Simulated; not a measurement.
# CdH2SO5 (CdSO4 with H2O): relaxation

This session takes CdH2SO5 (CdSO4 with H2O) and sets out to relax the crystal.

Method: DFT PBE+D3(BJ), scalar-relativistic, plane waves, PAW.

### 1 The structure to begin with

It takes space group P2_1/c (No. 14, monoclinic). The conventional cell has a = 7.728 Å, b = 7.530 Å, c = 8.488 Å, α = 90.00°, β = 121.81°, γ = 90.00°. Cd (site symmetry 1) has 6 O at 2.29 to 2.47 Å as nearest neighbours. Around H (site symmetry 1) lie 1 O at 1.00 Å. S (site symmetry 1) has 4 O at 1.47 to 1.51 Å as nearest neighbours. O (site symmetry 1) has 1 S at 1.49 Å as nearest neighbours. O (site symmetry 1) is surrounded by 1 S at 1.51 Å. Around O (site symmetry 1) lie 1 S at 1.51 Å and 1 H at 1.73 Å. Around O (site symmetry 1) lie 1 S at 1.47 Å. Only part of the 9 independent sites is listed.

Coordinates:

```
CELL_PARAMETERS angstrom
7.72755 0.00000 0.00000
0.00000 7.52993 0.00000
-4.47450 0.00000 7.21285
ATOMIC_POSITIONS crystal
Cd 0.77763 0.76155 0.53717
Cd 0.22237 0.26155 0.96283
Cd 0.22237 0.23844 0.46283
Cd 0.77763 0.73845 0.03717
H 0.57660 0.57256 0.20086
H 0.42340 0.07256 0.29914
H 0.42340 0.42744 0.79914
H 0.57660 0.92744 0.70086
H 0.79474 0.48244 0.30343
H 0.20526 0.98244 0.19657
H 0.20526 0.51756 0.69657
H 0.79474 0.01756 0.80343
S 0.74203 0.11642 0.25532
S 0.25797 0.61642 0.24468
S 0.25797 0.88358 0.74468
S 0.74203 0.38358 0.75532
O 0.85720 0.99698 0.20359
O 0.14280 0.49698 0.29641
O 0.14280 0.00302 0.79641
O 0.85720 0.50302 0.70359
O 0.88722 0.25963 0.37747
O 0.11278 0.75963 0.12253
O 0.11278 0.74037 0.62253
O 0.88722 0.24037 0.87747
O 0.66831 0.01446 0.36175
O 0.33170 0.51446 0.13825
O 0.33170 0.98554 0.63825
O 0.66831 0.48554 0.86175
O 0.56560 0.19918 0.09323
O 0.43440 0.69918 0.40677
O 0.43440 0.80082 0.90677
O 0.56560 0.30082 0.59323
O 0.72503 0.60010 0.26179
O 0.27497 0.10010 0.23821
O 0.27497 0.39990 0.73821
O 0.72503 0.89990 0.76179
```

The structure comes from the Materials Project (structure only).

### 2 A first look at the start

input.yaml reads:

```yaml
crystal:
  lattice:
    - [7.7275463572, 0.0, 0.0]
    - [0.0, 7.52993, 0.0]
    - [-4.4744965617, 0.0, 7.2128535448]
  atoms:
    - { symbol: Cd, position: [0.777625, 0.761555, 0.537173] }
    - { symbol: Cd, position: [0.222375, 0.261555, 0.962827] }
    - { symbol: Cd, position: [0.222375, 0.238445, 0.462827] }
    - { symbol: Cd, position: [0.777625, 0.738445, 0.037173] }
    - { symbol: H, position: [0.576599, 0.572556, 0.200863] }
    - { symbol: H, position: [0.423401, 0.072556, 0.299137] }
    - { symbol: H, position: [0.423401, 0.427444, 0.799137] }
    - { symbol: H, position: [0.576599, 0.927444, 0.700863] }
    - { symbol: H, position: [0.79474, 0.48244, 0.303431] }
    - { symbol: H, position: [0.20526, 0.98244, 0.196569] }
    - { symbol: H, position: [0.20526, 0.51756, 0.696569] }
    - { symbol: H, position: [0.79474, 0.01756, 0.803431] }
    - { symbol: S, position: [0.742027, 0.116419, 0.255316] }
    - { symbol: S, position: [0.257973, 0.616419, 0.244684] }
    - { symbol: S, position: [0.257973, 0.883581, 0.744684] }
    - { symbol: S, position: [0.742027, 0.383581, 0.755316] }
    - { symbol: O, position: [0.857202, 0.996982, 0.203591] }
    - { symbol: O, position: [0.142798, 0.496982, 0.296409] }
    - { symbol: O, position: [0.142798, 0.003018, 0.796409] }
    - { symbol: O, position: [0.857202, 0.503018, 0.703591] }
    - { symbol: O, position: [0.887219, 0.259633, 0.377471] }
    - { symbol: O, position: [0.112781, 0.759633, 0.122529] }
    - { symbol: O, position: [0.112781, 0.740367, 0.622529] }
    - { symbol: O, position: [0.887219, 0.240367, 0.877471] }
    - { symbol: O, position: [0.668305, 0.014456, 0.361753] }
    - { symbol: O, position: [0.331695, 0.514456, 0.138247] }
    - { symbol: O, position: [0.331695, 0.985544, 0.638247] }
    - { symbol: O, position: [0.668305, 0.485544, 0.861753] }
    - { symbol: O, position: [0.565597, 0.199177, 0.093228] }
    - { symbol: O, position: [0.434403, 0.699177, 0.406772] }
    - { symbol: O, position: [0.434403, 0.800823, 0.906772] }
    - { symbol: O, position: [0.565597, 0.300823, 0.593228] }
    - { symbol: O, position: [0.72503, 0.600104, 0.261792] }
    - { symbol: O, position: [0.27497, 0.100104, 0.238208] }
    - { symbol: O, position: [0.27497, 0.399896, 0.738208] }
    - { symbol: O, position: [0.72503, 0.899896, 0.761792] }
basis:
  ecutwfc: 420
kpoints:
  mp_grid: { grid: [4, 4, 4] }
hamiltonian:
  xc: pbe
  dispersion: d3bj
scf:
  occupations: { method: gaussian, width: 0.1 }
output:
  forces: true
  stress: true
  eigenvalues: true
```

Command:

```sh
dft run input.yaml --threads 8 --pin off --max-ram 16384MiB --backend cpu --events-out ev --progress --plain --runs-dir out
```

The program printed:

```text
Warning: RAYON_NUM_THREADS=8 ignored (pool sized by the plan → 8); use --threads N
Engine: dft, x86_64-unknown-linux-gnu
Pseudopotentials: kind: paw
Pseudopotential: Cd, paw, valence charge 20, recommended cutoff 420 eV (normal), Cd.paw
Pseudopotential: H, paw, valence charge 1, recommended cutoff 420 eV (normal), H.paw
Pseudopotential: S, paw, valence charge 6, recommended cutoff 420 eV (normal), S.paw
Pseudopotential: O, paw, valence charge 6, recommended cutoff 420 eV (normal), O.paw
Functional definition: PBE
  parameter kappa = 0.804
  parameter beta = 0.06672455060314922
  exchange = pbe_x(kappa = kappa, mu = beta*pi^2/3)
  correlation = pbe_c(beta = beta)
Crystal: 36 atoms, lattice volume = 419.701 Å³
Basis set: ecut = 420 eV, 8173 PW (Γ), exchange–correlation on 108×108×120 points (8 copies of the dense FFT grid, shifted against one another)
Bands: 152, of which v1, the nominal top of the filled ones, is band 116 counted from 1 (115 counted from 0)
Symmetry: 4 space group operations
Space group: P21/c (ITA 14), of the structure as read, at distance tolerance 7.5e-5 Å
k-points: 30 of 64
Non-local potential: Cd, projectors of the file, l = 0: 3, l = 1: 2, l = 2: 2, l = 3: 1
Non-local potential: H, projectors of the file, l = 0: 2, l = 1: 1
Non-local potential: S, projectors of the file, l = 0: 2, l = 1: 2, l = 2: 2
Non-local potential: O, projectors of the file, l = 0: 2, l = 1: 2, l = 2: 1
PAW form: soft (Blöchl's): semilocal exchange-correlation on the pseudo side does not see the compensation charge
PAW one-centre angular grid: Cd, 590 points (default); XC on 64 Gauss nodes
PAW one-centre angular grid: H, 110 points (default); XC on 64 Gauss nodes
PAW one-centre angular grid: S, 110 points (default); XC on 64 Gauss nodes
PAW one-centre angular grid: O, 110 points (default); XC on 64 Gauss nodes
Initial density: superposition of atomic densities (neutral atoms: chi_scale 0, normalization atom), corrected by the library's trained network
Initial wavefunctions: pseudopotential atomic-orbital guess
Functional: x = pbe(κ = 0.804, μ = 0.2195149727645171), c = pbe(β = 0.06672455060314922)
SCF iter   1: F=—  HF=-48101.809298 eV  |F-HF|=—  |Δ(HF+E_count)|=         —  Δρ=2.54e-3  dr2=3.23e-2  ethr=1.77e-3  ⟨swp⟩=5.0  Hψ=19307  notcnv=0  defer=698
preconditioner: auto → Resta (q_TF=auto, 2.472 Å⁻¹)  ε∞=3.5  [insulator: Δε(μ)=3.469 eV  Ē_g=16.256 eV  σ=0.100 eV  W_gap=1.00  n_scr=106 (ndim 8)  ℏωp=25.6 eV  f_vac=0.168  D(μ)=0.00/eV (n_scr^D=0)  ε∞_Penn≈3.5]
SCF iter   2: F=—  HF=-48101.785850 eV  |F-HF|=—  |Δ(HF+E_count)|=   2.34e-2  Δρ=1.28e-3  dr2=5.05e-3  ethr=1.39e-5  ⟨swp⟩=2.1  Hψ=7761  notcnv=0  defer=701
SCF iter   3: F=—  HF=-48101.797046 eV  |F-HF|=—  |Δ(HF+E_count)|=   1.12e-2  Δρ=5.17e-4  dr2=1.46e-3  ethr=2.18e-6  ⟨swp⟩=2.0  Hψ=6600  notcnv=0  defer=172
automatic band count: iteration 3 solves 134 bands in place of 152: the levels show a gap, and the empty bands left out lie too high to hold charge; the band table lists the bands solved (type scf.n_extra_bands for more)
SCF iter   4: F=—  HF=-48101.798443 eV  |F-HF|=—  |Δ(HF+E_count)|=   1.40e-3  Δρ=1.54e-4  dr2=9.78e-5  ethr=6.30e-7  ⟨swp⟩=2.0  Hψ=5986  notcnv=0  defer=172
SCF iter   5: F=—  HF=-48101.798524 eV  |F-HF|=—  |Δ(HF+E_count)|=   8.12e-5  Δρ=5.51e-5  dr2=1.26e-5  ethr=4.21e-8  ⟨swp⟩=2.0  Hψ=6600  notcnv=0  defer=172
SCF iter   6: F=—  HF=-48101.798533 eV  |F-HF|=—  |Δ(HF+E_count)|=   9.51e-6  Δρ=3.16e-5  dr2=3.30e-6  ethr=5.43e-9  ⟨swp⟩=2.0  Hψ=6601  notcnv=0  defer=172
SCF iter   7: F=—  HF=-48101.798533 eV  |F-HF|=—  |Δ(HF+E_count)|=   8.97e-9  Δρ=7.48e-6  dr2=1.90e-7  ethr=1.42e-9  ⟨swp⟩=2.0  Hψ=6600  notcnv=0  defer=172
SCF iter   8: F=-48101.798534 eV  HF=-48101.798534 eV  |F-HF|=1.26e-8  |Δ(HF+E_count)|=   2.42e-7  Δρ=2.69e-6  dr2=2.76e-8  ethr=4.31e-11  ⟨swp⟩=12.5  Hψ=17792  notcnv=0
SCF 1 converged in 8 iterations: F = -48101.798534 eV  dr2 = 2.76e-8
SCF converged after 8 iterations
Free energy (F): -48101.798534 eV
Harris-Foulkes:  -48101.798534 eV  (|F-HF|=1.26e-8)
Internal energy: -48101.798534 eV  (E = F + TS)
E sigma→0 (E₀):  -48101.798534 eV
Fermi energy:    5.451459 eV
--- Per-component energies (eV) ---
  E_band       = -2856.318041
  E_kinetic    = 6122.319859
  E_local      = -25928.526778  (includes V_loc(G=0)·N_el)
  E_nonlocal   = 1225.873908
  E_hartree    = 10932.240397
  E_xc         = -2638.054768
  E_vxc        = -3206.600099  (∫ρ·V_xc dr)
  E_paw        = -21923.365656  (= ΣΔE_a)
  E_vpaw       = -2933.914653  (= ΣTr[D̂ρ^β])
  E_aug_tail   = 0.040160  (compensation charges beyond the density's cutoff)
  E_ewald      = -15888.154035
  E_disp       = -4.171620  (pairwise vdW)
  E_smearing   = -0.000000  (= −TS)
  E_closure    = -0.000000  (closes the sum)
  Σ components = -48101.798534   (vs F -48101.798534, Δ=0.00e0)
--- Forces (eV/Å), atoms counted from 1 ---
  atom   1  Cd     0.08695171    -0.02973394     0.01876353
  atom   2  Cd    -0.08695171    -0.02973394    -0.01876353
  atom   3  Cd    -0.08695171     0.02973394    -0.01876353
  atom   4  Cd     0.08695171     0.02973394     0.01876353
  atom   5  H     -0.02430332    -0.09613197     0.01839558
  atom   6  H      0.02430332    -0.09613197    -0.01839558
  atom   7  H      0.02430332     0.09613197    -0.01839558
  atom   8  H     -0.02430332     0.09613197     0.01839558
  atom   9  H     -0.08671859     0.04706174    -0.07255668
  atom  10  H      0.08671859     0.04706174     0.07255668
  atom  11  H      0.08671859    -0.04706174     0.07255668
  atom  12  H     -0.08671859    -0.04706174    -0.07255668
  atom  13  S      0.04353310    -0.10342526     0.20410054
  atom  14  S     -0.04353310    -0.10342526    -0.20410054
  atom  15  S     -0.04353310     0.10342526    -0.20410054
  atom  16  S      0.04353310     0.10342526     0.20410054
  atom  17  O      0.20886486    -0.19979530    -0.06292094
  atom  18  O     -0.20886486    -0.19979530     0.06292094
  atom  19  O     -0.20886486     0.19979530     0.06292094
  atom  20  O      0.20886486     0.19979530    -0.06292094
  atom  21  O      0.11597886     0.18096338     0.12139228
  atom  22  O     -0.11597886     0.18096338    -0.12139228
  atom  23  O     -0.11597886    -0.18096338    -0.12139228
  atom  24  O      0.11597886    -0.18096338     0.12139228
  atom  25  O     -0.17169423    -0.06486980     0.12003231
  atom  26  O      0.17169423    -0.06486980    -0.12003231
  atom  27  O      0.17169423     0.06486980    -0.12003231
  atom  28  O     -0.17169423     0.06486980     0.12003231
  atom  29  O     -0.13069163     0.21596038    -0.40185656
  atom  30  O      0.13069163     0.21596038     0.40185656
  atom  31  O      0.13069163    -0.21596038     0.40185656
  atom  32  O     -0.13069163    -0.21596038    -0.40185656
  atom  33  O      0.06423173    -0.06807995     0.02758513
  atom  34  O     -0.06423173    -0.06807995    -0.02758513
  atom  35  O     -0.06423173     0.06807995    -0.02758513
  atom  36  O      0.06423173     0.06807995     0.02758513
  max |Σ_I F_I| component: 1.14e-16 eV/Å
--- Stress (GPa, compression-positive) ---
       -1.075046      -0.000000       0.237643
       -0.000000      -1.331232       0.000000
        0.237643       0.000000      -0.787059
  P = ⅓ Tr σ = -1.0644 GPa (-10.644 kbar)
--- Band table (eV; the first three rows and the last of 30) ---
  k-point 0: bands = ["-96.2458", "-96.2458", "-96.2458", "-96.2458", "-57.3753", "-57.3753", "-57.3752", "-57.3752", "-57.3368", "-57.3368", "-57.3367", "-57.3367", "-57.3261", "-57.3261", "-57.3261", "-57.3261", "-19.0102", "-18.9578", "-18.9429", "-18.9427", "-15.7901", "-15.7751", "-15.7552", "-15.7206", "-14.9502", "-14.9378", "-14.9059", "-14.9030", "-14.7855", "-14.7791", "-14.7763", "-14.7658", "-14.7044", "-14.6770", "-14.6630", "-14.6373", "-5.4819", "-5.2861", "-4.9817", "-4.8630", "-3.8302", "-3.7366", "-3.6634", "-3.4979", "-3.4858", "-3.4800", "-3.3692", "-3.1377", "-3.0494", "-2.9405", "-2.7398", "-2.6637", "-2.6310", "-2.5781", "-2.5446", "-2.4588", "-2.4511", "-2.4146", "-2.3341", "-2.3110", "-2.2702", "-2.2619", "-2.2528", "-2.2354", "-2.2099", "-2.0824", "-2.0086", "-1.9827", "-1.8153", "-1.8149", "-1.7958", "-1.5751", "-1.5018", "-1.1997", "-1.1294", "-1.0399", "-0.7736", "-0.4993", "-0.2366", "-0.0811", "0.3507", "0.4005", "0.4039", "0.6448", "0.7239", "0.8743", "1.0614", "1.0944", "1.1174", "1.1386", "1.2334", "1.2753", "1.4553", "1.5325", "1.5393", "1.6114", "1.7407", "1.7685", "1.8737", "1.9072", "1.9652", "1.9842", "2.2600", "2.3479", "3.0124", "3.0856", "3.1410", "3.1933", "3.2444", "3.2741", "3.3812", "3.4320", "3.4417", "3.4930", "3.5396", "3.7085", "7.1944", "8.8665", "9.0976", "9.4862", "10.9626", "11.1240", "11.3630", "11.7098", "11.8616", "12.0108", "12.0792", "12.3520", "12.5638", "12.5807", "12.6085", "12.6466", "12.9375", "12.9649"]
  k-point 1: bands = ["-96.2458", "-96.2458", "-96.2458", "-96.2458", "-57.3753", "-57.3753", "-57.3752", "-57.3752", "-57.3368", "-57.3368", "-57.3367", "-57.3367", "-57.3261", "-57.3261", "-57.3261", "-57.3261", "-19.0006", "-18.9568", "-18.9516", "-18.9448", "-15.7881", "-15.7776", "-15.7509", "-15.7267", "-14.9490", "-14.9406", "-14.9036", "-14.9012", "-14.7843", "-14.7737", "-14.7675", "-14.7669", "-14.7122", "-14.6925", "-14.6550", "-14.6358", "-5.4321", "-5.2345", "-5.0964", "-4.9321", "-3.8061", "-3.7136", "-3.6109", "-3.5301", "-3.4327", "-3.3588", "-3.3326", "-3.1515", "-3.0466", "-2.9390", "-2.7702", "-2.7135", "-2.6890", "-2.5959", "-2.5737", "-2.5464", "-2.4503", "-2.4369", "-2.3338", "-2.3150", "-2.2903", "-2.2734", "-2.2487", "-2.2298", "-2.1563", "-2.1306", "-2.0388", "-2.0022", "-1.8955", "-1.7972", "-1.7604", "-1.5336", "-1.3704", "-1.1461", "-1.1237", "-0.9980", "-0.6650", "-0.4931", "-0.3600", "-0.1592", "0.2777", "0.2976", "0.4806", "0.7510", "0.8491", "0.9807", "1.0656", "1.0947", "1.1340", "1.1888", "1.1969", "1.2681", "1.4555", "1.4619", "1.4986", "1.5965", "1.6339", "1.7726", "1.8450", "1.8973", "1.9701", "2.0102", "2.1669", "2.1865", "3.0952", "3.1639", "3.2041", "3.2186", "3.2766", "3.2911", "3.3639", "3.4030", "3.4726", "3.5081", "3.5082", "3.6408", "7.4975", "8.8473", "8.9180", "9.3381", "11.0221", "11.2276", "11.4806", "11.5090", "11.9080", "11.9345", "12.0216", "12.2680", "12.3602", "12.6620", "12.6872", "12.7473", "12.8785", "13.0710"]
  k-point 2: bands = ["-96.2458", "-96.2458", "-96.2458", "-96.2458", "-57.3752", "-57.3752", "-57.3752", "-57.3752", "-57.3367", "-57.3367", "-57.3367", "-57.3367", "-57.3261", "-57.3261", "-57.3261", "-57.3261", "-18.9771", "-18.9771", "-18.9499", "-18.9499", "-15.7831", "-15.7831", "-15.7397", "-15.7397", "-14.9454", "-14.9454", "-14.9006", "-14.9006", "-14.7771", "-14.7771", "-14.7596", "-14.7596", "-14.7149", "-14.7149", "-14.6420", "-14.6420", "-5.2900", "-5.2900", "-5.0959", "-5.0959", "-3.7144", "-3.7144", "-3.5985", "-3.5985", "-3.3138", "-3.3138", "-3.1973", "-3.1973", "-2.9427", "-2.9427", "-2.8536", "-2.8536", "-2.7250", "-2.7250", "-2.5665", "-2.5665", "-2.3929", "-2.3929", "-2.3830", "-2.3830", "-2.2895", "-2.2895", "-2.2418", "-2.2418", "-2.1341", "-2.1341", "-2.0747", "-2.0747", "-1.8298", "-1.8298", "-1.6381", "-1.6381", "-1.1948", "-1.1948", "-1.0046", "-1.0046", "-0.4898", "-0.4898", "-0.3797", "-0.3797", "0.1840", "0.1840", "0.7917", "0.7917", "0.9788", "0.9788", "1.0445", "1.0445", "1.1454", "1.1454", "1.2698", "1.2698", "1.3901", "1.3901", "1.5003", "1.5003", "1.7513", "1.7513", "1.8486", "1.8486", "1.9376", "1.9376", "2.0882", "2.0882", "3.1554", "3.1554", "3.2810", "3.2810", "3.3545", "3.3545", "3.4098", "3.4098", "3.4323", "3.4323", "3.5256", "3.5256", "8.1941", "8.1941", "9.0847", "9.0847", "11.1010", "11.1010", "11.5997", "11.5997", "11.8820", "11.8820", "12.1502", "12.1502", "12.4484", "12.4484", "12.7905", "12.7905", "12.9801", "12.9801"]
  k-point 29: bands = ["-96.2458", "-96.2458", "-96.2458", "-96.2458", "-57.3752", "-57.3752", "-57.3752", "-57.3752", "-57.3367", "-57.3367", "-57.3367", "-57.3367", "-57.3261", "-57.3261", "-57.3261", "-57.3261", "-18.9812", "-18.9812", "-18.9433", "-18.9433", "-15.8022", "-15.8022", "-15.7595", "-15.7595", "-14.9127", "-14.9127", "-14.9071", "-14.9071", "-14.7698", "-14.7698", "-14.7614", "-14.7614", "-14.6800", "-14.6800", "-14.6636", "-14.6636", "-5.2572", "-5.2572", "-5.1950", "-5.1950", "-3.8640", "-3.8640", "-3.5814", "-3.5814", "-3.3353", "-3.3353", "-3.2257", "-3.2257", "-2.9230", "-2.9230", "-2.8110", "-2.8110", "-2.5528", "-2.5528", "-2.5119", "-2.5119", "-2.4523", "-2.4523", "-2.3331", "-2.3331", "-2.2708", "-2.2708", "-2.2372", "-2.2372", "-2.1260", "-2.1260", "-2.0952", "-2.0952", "-1.6967", "-1.6967", "-1.6772", "-1.6772", "-1.2808", "-1.2808", "-1.1315", "-1.1315", "-0.4907", "-0.4907", "-0.1541", "-0.1541", "0.3624", "0.3624", "0.4501", "0.4501", "0.9124", "0.9124", "0.9960", "0.9960", "1.2732", "1.2732", "1.3629", "1.3629", "1.4917", "1.4917", "1.6671", "1.6671", "1.7511", "1.7511", "1.8095", "1.8095", "1.8695", "1.8695", "2.0413", "2.0413", "2.9891", "2.9891", "3.2141", "3.2141", "3.2814", "3.2814", "3.3352", "3.3352", "3.4585", "3.4585", "3.5518", "3.5518", "8.4312", "8.4312", "8.9347", "8.9347", "11.0699", "11.0699", "11.3214", "11.3214", "11.9696", "11.9696", "12.2539", "12.2539", "12.5744", "12.5744", "12.6002", "12.6002", "12.9146", "12.9146"]
```

It took 7.2 s on 8 threads of AMD EPYC 9R45 (Zen 5), shared host; peak memory 3.4 GiB.

From the probe: pressure -1.1 GPa, largest force 0.47 eV/Å, gap on this mesh 3.49 eV.

(Continued in part 2 of 2.)
